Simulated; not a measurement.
# SnO₂: a line through an energy map, part 2 of 2

Aim: follow the energy of SnO₂ (R-3m, No. 166; 6 atoms in the cell) along one coordinate, amplitude of mode 5 (172 cm⁻¹), with the other held at amplitude of mode 1 (44i cm⁻¹) = −0.086 Å.

DFT LDA+D3(BJ), scalar-relativistic, plane waves, PAW. Earlier steps stand in the parts before.

## 6. Grid point (−0.086 Å, −0.109 Å)

Contents of input.yaml:

```yaml
crystal:
  lattice:
    - [-1.6079433576, 2.7850395911, 0.0]
    - [1.6079433576, 0.9283465304, 3.8384761035]
    - [3.2158867152, 1.8566930607, -3.8384761035]
  atoms:
    - { symbol: Sn, position: [-0.0337698463, 0.9844545039, 0.5068952831] }
    - { symbol: Sn, position: [0.5337698463, 0.5155454961, -0.0068952831] }
    - { symbol: O, position: [0.0157543764, 0.4937402281, 0.7380368312] }
    - { symbol: O, position: [0.4842456236, 0.9993230415, 0.265431534] }
    - { symbol: O, position: [0.0157543764, 0.5006769585, 0.234568466] }
    - { symbol: O, position: [0.4842456236, 0.0062597719, 0.7619631688] }
basis:
  ecutwfc: 520.0
kpoints:
  mp_grid: { grid: [8, 8, 6] }
hamiltonian:
  xc: lda
  pseudopotentials: { kind: paw, paw: { folder: soft_1 } }
  dispersion: d3bj
scf:
  occupations: { method: gaussian, width: 0.05 }
output:
  forces: true
  stress: true
  eigenvalues: true
```

Command:

```bash
dft run input.yaml --threads 2 --pin off --max-ram 4096MiB --backend cpu --events-out ev --progress --plain --runs-dir out
```

Output (excerpt; [...] marks lines left out):

```text
Warning: <dir> the record states the generating functional pbe (its physics header spells it `PBE`), which answers neither for hamiltonian.xc's functional nor for the lda family's — results may be inconsistent (PPs are generated against a specific XC)
[...]
Warning: the engine holds no damping parameters fitted to this dispersion correction and functional, so the run takes those fitted to pbe (hamiltonian.dispersion, under Limitations)
Warning: RAYON_NUM_THREADS=2 ignored (pool sized by the plan → 2); use --threads N
[...]
Pseudopotentials: kind: paw
Pseudopotential: Sn, paw, valence charge 14, recommended cutoff 420 eV (normal), <dir>
Pseudopotential: O, paw, valence charge 6, recommended cutoff 420 eV (normal), <dir>
Functional definition: SPW92
[...]
Crystal: 6 atoms, lattice volume = 68.758 Å³
Basis set: ecut = 520 eV, 1835 PW (Γ)
Bands: 32, of which v1, the nominal top of the filled ones, is band 26 counted from 1 (25 counted from 0)
Symmetry: 2 space group operations
Space group: P-1 (ITA 2), of the structure as read, at distance tolerance 4.1e-5 Å
k-points: 196 of 384
[...]
SCF iter   1: F=—  HF=-13981.335441 eV  |F-HF|=—  |Δ(HF+E_count)|=         —  Δρ=6.56e-2  dr2=2.36e0  ethr=3.10e-3  ⟨swp⟩=6.4  Hψ=28840  notcnv=0  defer=17
[...]
SCF iter   8: F=-13980.610214 eV  HF=-13980.610214 eV  |F-HF|=2.60e-10  |Δ(HF+E_count)|=   1.93e-9  Δρ=1.68e-6  dr2=2.18e-9  ethr=1.92e-10  ⟨swp⟩=9.9  Hψ=27880  notcnv=0
[...]
SCF converged after 8 iterations
Free energy (F): -13980.610214 eV
[...]
E sigma→0 (E₀):  -13980.610214 eV
Fermi energy:    10.628736 eV
[...]
--- Forces (eV/Å), atoms counted from 1 ---
  atom   1  Sn    -0.71405328     1.20367967    -0.07630555
  atom   2  Sn     0.71405328    -1.20367967     0.07630555
  atom   3  O     -0.01945090    -0.13323503     0.02357824
  atom   4  O     -0.10855045     0.02120026     0.02680063
  atom   5  O      0.10855045    -0.02120026    -0.02680063
  atom   6  O      0.01945090     0.13323503    -0.02357824
[...]
--- Stress (GPa, compression-positive) ---
        0.079356       0.424874      -0.741587
        0.424874       0.326648      -0.615490
       -0.741587      -0.615490      -0.297357
  P = ⅓ Tr σ = 0.0362 GPa (0.362 kbar)
--- Band table (eV; the first three rows and the last of 196) ---
[...]
```

Wall time 30 s (2 threads of Arm Neoverse N1, shared host); peak memory 0.62 GiB.

That is 0.154 eV from the zero.

## 7. The run at (−0.086 Å, −0.072 Å)

Contents of input.yaml:

```yaml
crystal:
  lattice:
    - [-1.6079433576, 2.7850395911, 0.0]
    - [1.6079433576, 0.9283465304, 3.8384761035]
    - [3.2158867152, 1.8566930607, -3.8384761035]
  atoms:
    - { symbol: Sn, position: [-0.0225132308, 0.9844545039, 0.5068952831] }
    - { symbol: Sn, position: [0.5225132308, 0.5155454961, -0.0068952831] }
    - { symbol: O, position: [0.0105029176, 0.4937402281, 0.7380368312] }
    - { symbol: O, position: [0.4894970824, 0.9993230415, 0.265431534] }
    - { symbol: O, position: [0.0105029176, 0.5006769585, 0.234568466] }
    - { symbol: O, position: [0.4894970824, 0.0062597719, 0.7619631688] }
basis:
  ecutwfc: 520.0
kpoints:
  mp_grid: { grid: [8, 8, 6] }
hamiltonian:
  xc: lda
  pseudopotentials: { kind: paw, paw: { folder: soft_1 } }
  dispersion: d3bj
scf:
  occupations: { method: gaussian, width: 0.05 }
output:
  forces: true
  stress: true
  eigenvalues: true
```

Command:

```bash
dft run input.yaml --threads 2 --pin off --max-ram 4096MiB --backend cpu --events-out ev --progress --plain --runs-dir out
```

Output (excerpt; [...] marks lines left out):

```text
[...]
SCF converged after 8 iterations
Free energy (F): -13980.699686 eV
[...]
E sigma→0 (E₀):  -13980.699686 eV
Fermi energy:    10.632813 eV
[...]
--- Forces (eV/Å), atoms counted from 1 ---
  atom   1  Sn    -0.47864098     0.80008001    -0.07061303
  atom   2  Sn     0.47864098    -0.80008001     0.07061303
  atom   3  O      0.00374981    -0.08065654     0.00341260
  atom   4  O     -0.05569319     0.02521704    -0.00271013
  atom   5  O      0.05569319    -0.02521704     0.00271013
  atom   6  O     -0.00374981     0.08065654    -0.00341260
[...]
--- Stress (GPa, compression-positive) ---
       -0.160391       0.225591      -0.445714
        0.225591       0.069906      -0.380244
       -0.445714      -0.380244      -0.655038
  P = ⅓ Tr σ = -0.2485 GPa (-2.485 kbar)
--- Band table (eV; the first three rows and the last of 196) ---
[...]
```

It took 30 s on 2 threads of Arm Neoverse N1, shared host; peak memory 0.62 GiB.

Energy on the map's scale: 0.065 eV.

## 8. Point (−0.086 Å, −0.036 Å)

Contents of input.yaml:

```yaml
crystal:
  lattice:
    - [-1.6079433576, 2.7850395911, 0.0]
    - [1.6079433576, 0.9283465304, 3.8384761035]
    - [3.2158867152, 1.8566930607, -3.8384761035]
  atoms:
    - { symbol: Sn, position: [-0.0112566154, 0.9844545039, 0.5068952831] }
    - { symbol: Sn, position: [0.5112566154, 0.5155454961, -0.0068952831] }
    - { symbol: O, position: [0.0052514588, 0.4937402281, 0.7380368312] }
    - { symbol: O, position: [0.4947485412, 0.9993230415, 0.265431534] }
    - { symbol: O, position: [0.0052514588, 0.5006769585, 0.234568466] }
    - { symbol: O, position: [0.4947485412, 0.0062597719, 0.7619631688] }
basis:
  ecutwfc: 520.0
kpoints:
  mp_grid: { grid: [8, 8, 6] }
hamiltonian:
  xc: lda
  pseudopotentials: { kind: paw, paw: { folder: soft_1 } }
  dispersion: d3bj
scf:
  occupations: { method: gaussian, width: 0.05 }
output:
  forces: true
  stress: true
  eigenvalues: true
```

Command:

```bash
dft run input.yaml --threads 2 --pin off --max-ram 4096MiB --backend cpu --events-out ev --progress --plain --runs-dir out
```

Output (excerpt; [...] marks lines left out):

```text
Warning: <dir> the record states the generating functional pbe (its physics header spells it `PBE`), which answers neither for hamiltonian.xc's functional nor for the lda family's — results may be inconsistent (PPs are generated against a specific XC)
[...]
Warning: the engine holds no damping parameters fitted to this dispersion correction and functional, so the run takes those fitted to pbe (hamiltonian.dispersion, under Limitations)
Warning: RAYON_NUM_THREADS=2 ignored (pool sized by the plan → 2); use --threads N
[...]
[... 4 set-up lines as earlier in the session ...]
[...]
Crystal: 6 atoms, lattice volume = 68.758 Å³
Basis set: ecut = 520 eV, 1835 PW (Γ)
Bands: 32, of which v1, the nominal top of the filled ones, is band 26 counted from 1 (25 counted from 0)
[... 2 set-up lines as earlier in the session ...]
k-points: 196 of 384
[...]
SCF iter   1: F=—  HF=-13981.477466 eV  |F-HF|=—  |Δ(HF+E_count)|=         —  Δρ=6.56e-2  dr2=2.37e0  ethr=3.10e-3  ⟨swp⟩=6.4  Hψ=28830  notcnv=0  defer=18
[...]
SCF iter   8: F=-13980.753387 eV  HF=-13980.753387 eV  |F-HF|=5.28e-10  |Δ(HF+E_count)|=   1.54e-9  Δρ=1.57e-6  dr2=2.09e-9  ethr=1.92e-10  ⟨swp⟩=9.8  Hψ=27756  notcnv=0
[...]
SCF converged after 8 iterations
Free energy (F): -13980.753387 eV
[...]
E sigma→0 (E₀):  -13980.753387 eV
Fermi energy:    10.635288 eV
[...]
--- Forces (eV/Å), atoms counted from 1 ---
  atom   1  Sn    -0.24435220     0.39685368    -0.06721303
  atom   2  Sn     0.24435220    -0.39685368     0.06721303
  atom   3  O      0.01034923    -0.03587436    -0.00847265
  atom   4  O     -0.01833475     0.01852889    -0.02022127
  atom   5  O      0.01833475    -0.01852889     0.02022127
  atom   6  O     -0.01034923     0.03587436     0.00847265
[...]
--- Stress (GPa, compression-positive) ---
       -0.266016       0.086110      -0.276062
        0.086110      -0.120431      -0.220238
       -0.276062      -0.220237      -0.867996
  P = ⅓ Tr σ = -0.4181 GPa (-4.181 kbar)
--- Band table (eV; the first three rows and the last of 196) ---
[...]
```

It took 31 s on 2 threads of Arm Neoverse N1, shared host; peak memory 0.62 GiB.

On the map this point reads 0.011 eV.

## 9. Grid point (−0.086 Å, 0.000 Å)

Contents of input.yaml:

```yaml
crystal:
  lattice:
    - [-1.6079433576, 2.7850395911, 0.0]
    - [1.6079433576, 0.9283465304, 3.8384761035]
    - [3.2158867152, 1.8566930607, -3.8384761035]
  atoms:
    - { symbol: Sn, position: [0.0, 0.9844545039, 0.5068952831] }
    - { symbol: Sn, position: [0.5, 0.5155454961, -0.0068952831] }
    - { symbol: O, position: [0.0, 0.4937402281, 0.7380368312] }
    - { symbol: O, position: [0.5, 0.9993230415, 0.265431534] }
    - { symbol: O, position: [0.0, 0.5006769585, 0.234568466] }
    - { symbol: O, position: [0.5, 0.0062597719, 0.7619631688] }
basis:
  ecutwfc: 520.0
kpoints:
  mp_grid: { grid: [8, 8, 6] }
hamiltonian:
  xc: lda
  pseudopotentials: { kind: paw, paw: { folder: soft_1 } }
  dispersion: d3bj
scf:
  occupations: { method: gaussian, width: 0.05 }
output:
  forces: true
  stress: true
  eigenvalues: true
```

Command:

```bash
dft run input.yaml --threads 2 --pin off --max-ram 4096MiB --backend cpu --events-out ev --progress --plain --runs-dir out
```

Output (excerpt; [...] marks lines left out):

```text
[...]
SCF converged after 8 iterations
Free energy (F): -13980.771290 eV
[...]
E sigma→0 (E₀):  -13980.771290 eV
Fermi energy:    10.636117 eV
[...]
--- Forces (eV/Å), atoms counted from 1 ---
  atom   1  Sn    -0.01104415    -0.00637634    -0.06608156
  atom   2  Sn     0.01104415     0.00637634     0.06608156
  atom   3  O      0.00038199     0.00022054    -0.01239937
  atom   4  O      0.00269614     0.00155662    -0.02602675
  atom   5  O     -0.00269614    -0.00155662     0.02602675
  atom   6  O     -0.00038199    -0.00022054     0.01239937
[...]
--- Stress (GPa, compression-positive) ---
       -0.239798       0.004513      -0.236522
        0.004513      -0.245010      -0.136556
       -0.236522      -0.136556      -0.938713
  P = ⅓ Tr σ = -0.4745 GPa (-4.745 kbar)
--- Band table (eV; the first three rows and the last of 130) ---
[...]
```

Run time: 20 s. Hardware: 2 threads of Arm Neoverse N1, shared host; peak memory 0.52 GiB.

That is −0.007 eV from the zero.

## 10. What came out

This closing draws on all 2 parts.

| amplitude of mode 5 (172 cm⁻¹), largest displacement (Å) | step | energy (eV) | slope (eV per Å) | pressure (GPa) | band gap on the k-mesh (eV) | largest force on an atom (eV/Å) |
| --- | --- | --- | --- | --- | --- | --- |
| −0.181 | 3 | 0.440 | −4.9 | 0.96 | 1.15 | 2.34 |
| −0.145 | 4 | 0.279 | −4.0 | 0.44 | 1.22 | 1.87 |
| −0.109 | 6 | 0.154 | −3.0 | 0.04 | 1.28 | 1.40 |
| −0.072 | 7 | 0.065 | −2.0 | −0.25 | 1.32 | 0.94 |
| −0.036 | 8 | 0.011 | −1.0 | −0.42 | 1.34 | 0.47 |
| 0.000 | 9 | −0.007 | 0.0 | −0.47 | 1.35 | 0.07 |
| 0.036 | – | 0.011 | 1.0 | −0.42 | 1.34 | 0.47 |
| 0.072 | – | 0.065 | 2.0 | −0.25 | 1.32 | 0.94 |
| 0.109 | – | 0.154 | 3.0 | 0.04 | 1.28 | 1.40 |
| 0.145 | – | 0.279 | 4.0 | 0.44 | 1.22 | 1.87 |
| 0.181 | – | 0.440 | 4.9 | 0.96 | 1.15 | 2.34 |

Energies count from the relaxed high-symmetry cell. Rows without a step come from runs not printed here or follow by symmetry. Slopes come from the forces (and the stress, where the cell changes), not from differences of energies.

| run | outcome |
| --- | --- |
| step 5, run with ecutwfc 200 eV, spin_polarized true (against step 4) | +4.95 eV/atom; the pressure goes from 0.4 to 21.5 GPa; the gap on the mesh goes from 1.22 to 0.33 eV |

**Reading.** The lowest point computed on the line is at 0.000 Å, −0.007 eV from the zero. A fit to energies and slopes at the lowest point and its two neighbours puts the minimum at 0.0000 Å, with a curvature of about 27 eV per Å². The highest point computed, at −0.181 Å, lies 0.447 eV above the lowest. This is one cut through a surface in two coordinates; the map's lowest point lies off it. The reference is no minimum along the unstable mode, and wells on the map were not tested along the other modes.

These are semilocal Kohn-Sham gaps, which aren't the measured quantity. Such gaps usually fall short of the measured ones. Spin-orbit coupling is left out, though the cell holds Sn; it can move the gap.
